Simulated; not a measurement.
# GeF+ (singlet): PBE, BLYP, r2SCAN, B97M-V, PBE0, B3LYP, wB97M-V, B2PLYP over vertical gaps between states, def2-QZVPP

How well do these functionals follow the top wave-function level for GeF+ (singlet) over vertical gaps between states?

Program: an electronic-structure code, Gaussian basis. Level of theory: def2-QZVPP, all electrons in the functionals, frozen cores in the correlation of double hybrids and RPA. These are calculated values, not measurements.

The runs, in order: PBE, BLYP, r2SCAN, B97M-V, PBE0, B3LYP, wB97M-V, B2PLYP, at charge 1, singlet; charge 1, triplet.

4 further runs of the same task are left out: 4 set aside as unsound or not needed.

## Step 1: The geometry

The geometry is a PBE0/def2-TZVP stationary point (not a proven minimum). No spin-orbit coupling is included. The filled d shell of Ge may be among the frozen orbitals whatever the setting's name suggests; the logs give the count.

2 atoms, charge 1, spin multiplicity 1.

Atoms are counted from 1 here; the program's logs count them from 0.

Bond lengths: Ge1–F2 1.676 Å.

Coordinates:

```xyz
2
FGe
Ge    0.0000    0.0000    0.0000
F     0.0000    0.0000    1.6763
```

No dispersion term is added; B97M-V, wB97M-V hold VV10 nonlocal correlation. B3LYP takes the VWN-RPA correlation.

The geometry shown and the zero of energy belong to the point charge 1, singlet. The yardstick, RCCSD(T), and other wave-function levels (R restricted, U unrestricted, valence and pair active spaces) come from earlier runs.

## Step 2: PBE, charge 1, singlet

The input, in.yaml:

```yaml
crystal:
  periodic: [false, false, false]
  atoms:
    - {symbol: Ge, position_ang: [0.000000, 0.000000, 0.000000]}
    - {symbol: F, position_ang: [0.000000, 0.000000, 1.676300]}
basis:
  gaussian: {orbitals: "def2-QZVPP.json"}
total_charge: 1
hamiltonian: {xc: {name: PBE}}
output: {orbitals: {seedname: orbitals}}
```

Launch:

```bash
$ dft run in.yaml --threads 1 --pin off --events-out ev --progress --plain --max-ram 2393MiB
```

What it wrote:

```text
Functional definition: PBE
  name "PBE"
  cite "Perdew, Burke & Ernzerhof, Phys. Rev. Lett. 77, 3865 (1996) doi:10.1103/PhysRevLett.77.3865"
  parent pbe
  parameter kappa = 0.804
  parameter beta = 0.06672455060314922
  exchange = pbe_x(kappa = kappa, mu = beta*pi^2/3)
  correlation = pbe_c(beta = beta)
688 factors; their error is unknown
mean field evaluation 1: about -59198.7203 eV, gradient 1.2e2 eV
mean field evaluation 2: about -58924.4310 eV, gradient 2.6e2 eV
mean field evaluation 4: about -59218.5262 eV, gradient 2.3e1 eV
mean field evaluation 8: about -59219.0177 eV, gradient 4.7e-1 eV
mean field evaluation 16: about -59219.0094 eV, gradient 1.7e-5 eV
mean field -59219.00935648 eV, -2176.2584537644 hartree, gradient 2.8e-5 eV, S^2 0.000000; 0 other end points of the search recorded, 0 dependent functions left out
reference -59219.00938578 eV, -2176.2584548412 hartree; 20, 20 occupied and 126, 126 virtual orbitals, 688 factors
Total energy: -59219.00938578 eV, -2176.2584548412 hartree
```

Run time: 2.7 s. Hardware: 1 thread of Arm Neoverse N1, shared host.

## Step 3: PBE, charge 1, triplet

Edit in.yaml of step 2 so:

```diff
@@ -8,2 +8,3 @@
 total_charge: 1
+magnetization: {spin_polarized: true, initial_magnetization: 2}
 hamiltonian: {xc: {name: PBE}}
```

Same command.

What it wrote:

```text
Functional definition: PBE
  name "PBE"
  cite "Perdew, Burke & Ernzerhof, Phys. Rev. Lett. 77, 3865 (1996) doi:10.1103/PhysRevLett.77.3865"
  parent pbe
  parameter kappa = 0.804
  parameter beta = 0.06672455060314922
  exchange = pbe_x(kappa = kappa, mu = beta*pi^2/3)
  correlation = pbe_c(beta = beta)
688 factors; their error is unknown
mean field evaluation 1: about -59193.4765 eV, gradient 8.4e1 eV
mean field evaluation 2: about -58886.3513 eV, gradient 1.9e2 eV
mean field evaluation 4: about -59213.7013 eV, gradient 1.1e1 eV
mean field evaluation 8: about -59213.9821 eV, gradient 4.8e-2 eV
mean field evaluation 16: about -59213.9733 eV, gradient 6.5e-5 eV
mean field evaluation 32: about -59211.0270 eV, gradient 8.7e-2 eV
mean field evaluation 64: about -59210.7343 eV, gradient 3.2e0 eV
mean field -59213.97331262 eV, -2176.0733825661 hartree, gradient 6.5e-5 eV, S^2 2.002298; 8 other end points of the search recorded, 0 dependent functions left out
reference -59213.97335046 eV, -2176.0733839568 hartree; 21, 19 occupied and 125, 127 virtual orbitals, 688 factors
Total energy: -59213.97335046 eV, -2176.0733839568 hartree
```

Wall time 21 s (1 thread of Arm Neoverse N1, shared host).

From the report: ⟨S²⟩ of the determinant 2.002 (pure triplet: 2.00).

From charge 1, singlet: +5.036 eV.

## Step 4: BLYP, charge 1, singlet

Edit in.yaml of step 3 so:

```diff
@@ -8,4 +8,2 @@
 total_charge: 1
-magnetization: {spin_polarized: true, initial_magnetization: 2}
-hamiltonian: {xc: {name: PBE}}
-output: {orbitals: {seedname: orbitals}}
+hamiltonian: {xc: {name: BLYP}}
```

The command is unchanged.

What it wrote:

```text
Functional definition: BLYP
  name "BLYP"
  cite "Becke, Phys. Rev. A 38, 3098 (1988) doi:10.1103/PhysRevA.38.3098"
  cite "Lee, Yang & Parr, Phys. Rev. B 37, 785 (1988) doi:10.1103/PhysRevB.37.785"
  parameter beta = 0.0042
  parameter a = 0.04918
  parameter b = 0.132
  parameter c = 0.2533
  parameter d = 0.349
  exchange = b88_x(beta = beta)
  correlation = lyp_c(a = a, b = b, c = c, d = d)
688 factors; their error is unknown
mean field evaluation 1: about -59210.8985 eV, gradient 1.2e2 eV
mean field evaluation 2: about -58931.9354 eV, gradient 2.7e2 eV
mean field evaluation 4: about -59231.3900 eV, gradient 2.4e1 eV
mean field evaluation 8: about -59231.9453 eV, gradient 5.1e-1 eV
mean field evaluation 16: about -59231.9373 eV, gradient 2.2e-5 eV
mean field -59231.93727178 eV, -2176.7335458888 hartree, gradient 3.2e-5 eV, S^2 0.000000; 0 other end points of the search recorded, 0 dependent functions left out
reference -59231.93750014 eV, -2176.7335542808 hartree; 20, 20 occupied and 126, 126 virtual orbitals, 688 factors
Total energy: -59231.93750014 eV, -2176.7335542808 hartree
```

It took 3.1 s on 1 thread of Arm Neoverse N1, shared host.

## Step 5: BLYP, charge 1, triplet

Edit in.yaml of step 4 so:

```diff
@@ -8,2 +8,3 @@
 total_charge: 1
+magnetization: {spin_polarized: true, initial_magnetization: 2}
 hamiltonian: {xc: {name: BLYP}}
```

Same command.

What it wrote (excerpt; [...] marks lines left out):

```text
Functional definition: BLYP
  name "BLYP"
  cite "Becke, Phys. Rev. A 38, 3098 (1988) doi:10.1103/PhysRevA.38.3098"
  cite "Lee, Yang & Parr, Phys. Rev. B 37, 785 (1988) doi:10.1103/PhysRevB.37.785"
[...]
688 factors; their error is unknown
[...]
mean field -59226.71003704 eV, -2176.5414485555 hartree, gradient 4.3e-6 eV, S^2 2.001971; 4 other end points of the search recorded, 0 dependent functions left out
reference -59226.71028155 eV, -2176.5414575410 hartree; 21, 19 occupied and 125, 127 virtual orbitals, 688 factors
Total energy: -59226.71028155 eV, -2176.5414575410 hartree
```

Run time: 21 s. Hardware: 1 thread of Arm Neoverse N1, shared host.

From the report: ⟨S²⟩ of the determinant 2.002 (pure triplet: 2.00).

From charge 1, singlet: +5.227 eV.

## Step 6: r2SCAN, charge 1, singlet

Edit in.yaml of step 5 so:

```diff
@@ -8,3 +8,2 @@
 total_charge: 1
-magnetization: {spin_polarized: true, initial_magnetization: 2}
-hamiltonian: {xc: {name: BLYP}}
+hamiltonian: {xc: {name: r2SCAN}}
```

The command is unchanged.

What it wrote:

```text
Functional definition: r2SCAN
  name "r2SCAN"
  cite "Furness, Kaplan, Ning, Perdew & Sun, J. Phys. Chem. Lett. 11, 8208 (2020) doi:10.1021/acs.jpclett.0c02405"
  cite "Furness, Kaplan, Ning, Perdew & Sun, J. Phys. Chem. Lett. 11, 9248 (2020) doi:10.1021/acs.jpclett.0c03077"
  parent r2scan
  parameter k0 = 0.174
  parameter k1 = 0.065
  parameter a1 = 4.9479
  exchange = r2scan_x(k0 = k0, k1 = k1, a1 = a1)
  correlation = r2scan_c
688 factors; their error is unknown
mean field evaluation 1: about -59210.3570 eV, gradient 1.1e2 eV
mean field evaluation 2: about -58958.6234 eV, gradient 2.6e2 eV
mean field evaluation 4: about -59227.9606 eV, gradient 2.2e1 eV
mean field evaluation 8: about -59228.3487 eV, gradient 2.6e-1 eV
mean field evaluation 16: about -59228.3430 eV, gradient 2.4e-5 eV
mean field -59228.34304467 eV, -2176.6014604789 hartree, gradient 2.3e-5 eV, S^2 0.000000; 0 other end points of the search recorded, 0 dependent functions left out
reference -59228.34305341 eV, -2176.6014607998 hartree; 20, 20 occupied and 126, 126 virtual orbitals, 688 factors
Total energy: -59228.34305341 eV, -2176.6014607998 hartree
```

Wall time 5.5 s (1 thread of Arm Neoverse N1, shared host).

## Step 7: r2SCAN, charge 1, triplet

Edit in.yaml of step 6 so:

```diff
@@ -8,2 +8,3 @@
 total_charge: 1
+magnetization: {spin_polarized: true, initial_magnetization: 2}
 hamiltonian: {xc: {name: r2SCAN}}
```

Launched as before.

What it wrote:

```text
Functional definition: r2SCAN
  name "r2SCAN"
  cite "Furness, Kaplan, Ning, Perdew & Sun, J. Phys. Chem. Lett. 11, 8208 (2020) doi:10.1021/acs.jpclett.0c02405"
  cite "Furness, Kaplan, Ning, Perdew & Sun, J. Phys. Chem. Lett. 11, 9248 (2020) doi:10.1021/acs.jpclett.0c03077"
  parent r2scan
  parameter k0 = 0.174
  parameter k1 = 0.065
  parameter a1 = 4.9479
  exchange = r2scan_x(k0 = k0, k1 = k1, a1 = a1)
  correlation = r2scan_c
688 factors; their error is unknown
mean field evaluation 1: about -59205.4834 eV, gradient 7.9e1 eV
mean field evaluation 2: about -58961.7511 eV, gradient 1.9e2 eV
mean field evaluation 4: about -59223.2883 eV, gradient 1.1e1 eV
mean field evaluation 8: about -59223.5614 eV, gradient 5.1e-2 eV
mean field evaluation 16: about -59223.5545 eV, gradient 9.1e-6 eV
mean field -59223.55446157 eV, -2176.4254832956 hartree, gradient 1.0e-5 eV, S^2 2.004736; 3 other end points of the search recorded, 0 dependent functions left out
reference -59223.55447561 eV, -2176.4254838115 hartree; 21, 19 occupied and 125, 127 virtual orbitals, 688 factors
Total energy: -59223.55447561 eV, -2176.4254838115 hartree
```

It took 18 s on 1 thread of Arm Neoverse N1, shared host.

From the report: ⟨S²⟩ of the determinant 2.005 (pure triplet: 2.00).

From charge 1, singlet: +4.789 eV.

## Step 8: B97M-V, charge 1, singlet

Edit in.yaml of step 7 so:

```diff
@@ -8,3 +8,2 @@
 total_charge: 1
-magnetization: {spin_polarized: true, initial_magnetization: 2}
-hamiltonian: {xc: {name: r2SCAN}}
+hamiltonian: {xc: {name: B97M-V}}
```

Same command.

What it wrote (excerpt; [...] marks lines left out):

```text
Functional definition: B97M-V
  name "B97M-V"
  cite "Mardirossian & Head-Gordon, J. Chem. Phys. 142, 074111 (2015) doi:10.1063/1.4907719"
  cite "Becke, J. Chem. Phys. 107, 8554 (1997) doi:10.1063/1.475007"
  cite "Vydrov & Van Voorhis, J. Chem. Phys. 133, 244103 (2010) doi:10.1063/1.3521275"
  # Of w^i u^j: cxij and so on, Table III.
[...]
  gx(w, u) = cx00 + cx01*u + cx02*u^2 + (cx10 + cx11*u)*w
  gss(w, u) = css00 + css02*u^2 + css10*w + (css32*w^3 + css42*w^4)*u^2
  gos(w, u) = cos00 + cos01*u + cos03*u^3 + cos10*w + cos32*w^3*u^2
[...]
      + integral(e_c_pw_mod_opposite_spin*gos(b97_w_opposite, b97_u_opposite)) + vv10(b, c)
688 factors; their error is unknown
[...]
mean field -59218.20498127 eV, -2176.2288935208 hartree, gradient 8.0e-6 eV, S^2 0.000000; 0 other end points of the search recorded, 0 dependent functions left out
reference -59218.20502296 eV, -2176.2288950527 hartree; 20, 20 occupied and 126, 126 virtual orbitals, 688 factors
Total energy: -59218.20502296 eV, -2176.2288950527 hartree
```

Run time: 9 s. Hardware: 1 thread of Arm Neoverse N1, shared host.

## Step 9: B97M-V, charge 1, triplet

Edit in.yaml of step 8 so:

```diff
@@ -8,2 +8,3 @@
 total_charge: 1
+magnetization: {spin_polarized: true, initial_magnetization: 2}
 hamiltonian: {xc: {name: B97M-V}}
```

Launched as before.

What it wrote (excerpt; [...] marks lines left out):

```text
Functional definition: B97M-V
  name "B97M-V"
  cite "Mardirossian & Head-Gordon, J. Chem. Phys. 142, 074111 (2015) doi:10.1063/1.4907719"
  cite "Becke, J. Chem. Phys. 107, 8554 (1997) doi:10.1063/1.475007"
  cite "Vydrov & Van Voorhis, J. Chem. Phys. 133, 244103 (2010) doi:10.1063/1.3521275"
  # Of w^i u^j: cxij and so on, Table III.
[...]
  gx(w, u) = cx00 + cx01*u + cx02*u^2 + (cx10 + cx11*u)*w
  gss(w, u) = css00 + css02*u^2 + css10*w + (css32*w^3 + css42*w^4)*u^2
  gos(w, u) = cos00 + cos01*u + cos03*u^3 + cos10*w + cos32*w^3*u^2
[...]
      + integral(e_c_pw_mod_opposite_spin*gos(b97_w_opposite, b97_u_opposite)) + vv10(b, c)
688 factors; their error is unknown
[...]
mean field -59213.12716795 eV, -2176.0422873231 hartree, gradient 3.0e-5 eV, S^2 2.003072; 4 other end points of the search recorded, 0 dependent functions left out
reference -59213.12722160 eV, -2176.0422892948 hartree; 21, 19 occupied and 125, 127 virtual orbitals, 688 factors
Total energy: -59213.12722160 eV, -2176.0422892948 hartree
```

Wall time 57 s (1 thread of Arm Neoverse N1, shared host); peak memory 0.32 GiB.

From the report: ⟨S²⟩ of the determinant 2.003 (pure triplet: 2.00).

From charge 1, singlet: +5.078 eV.

(Part 1 of 2 ends here.)
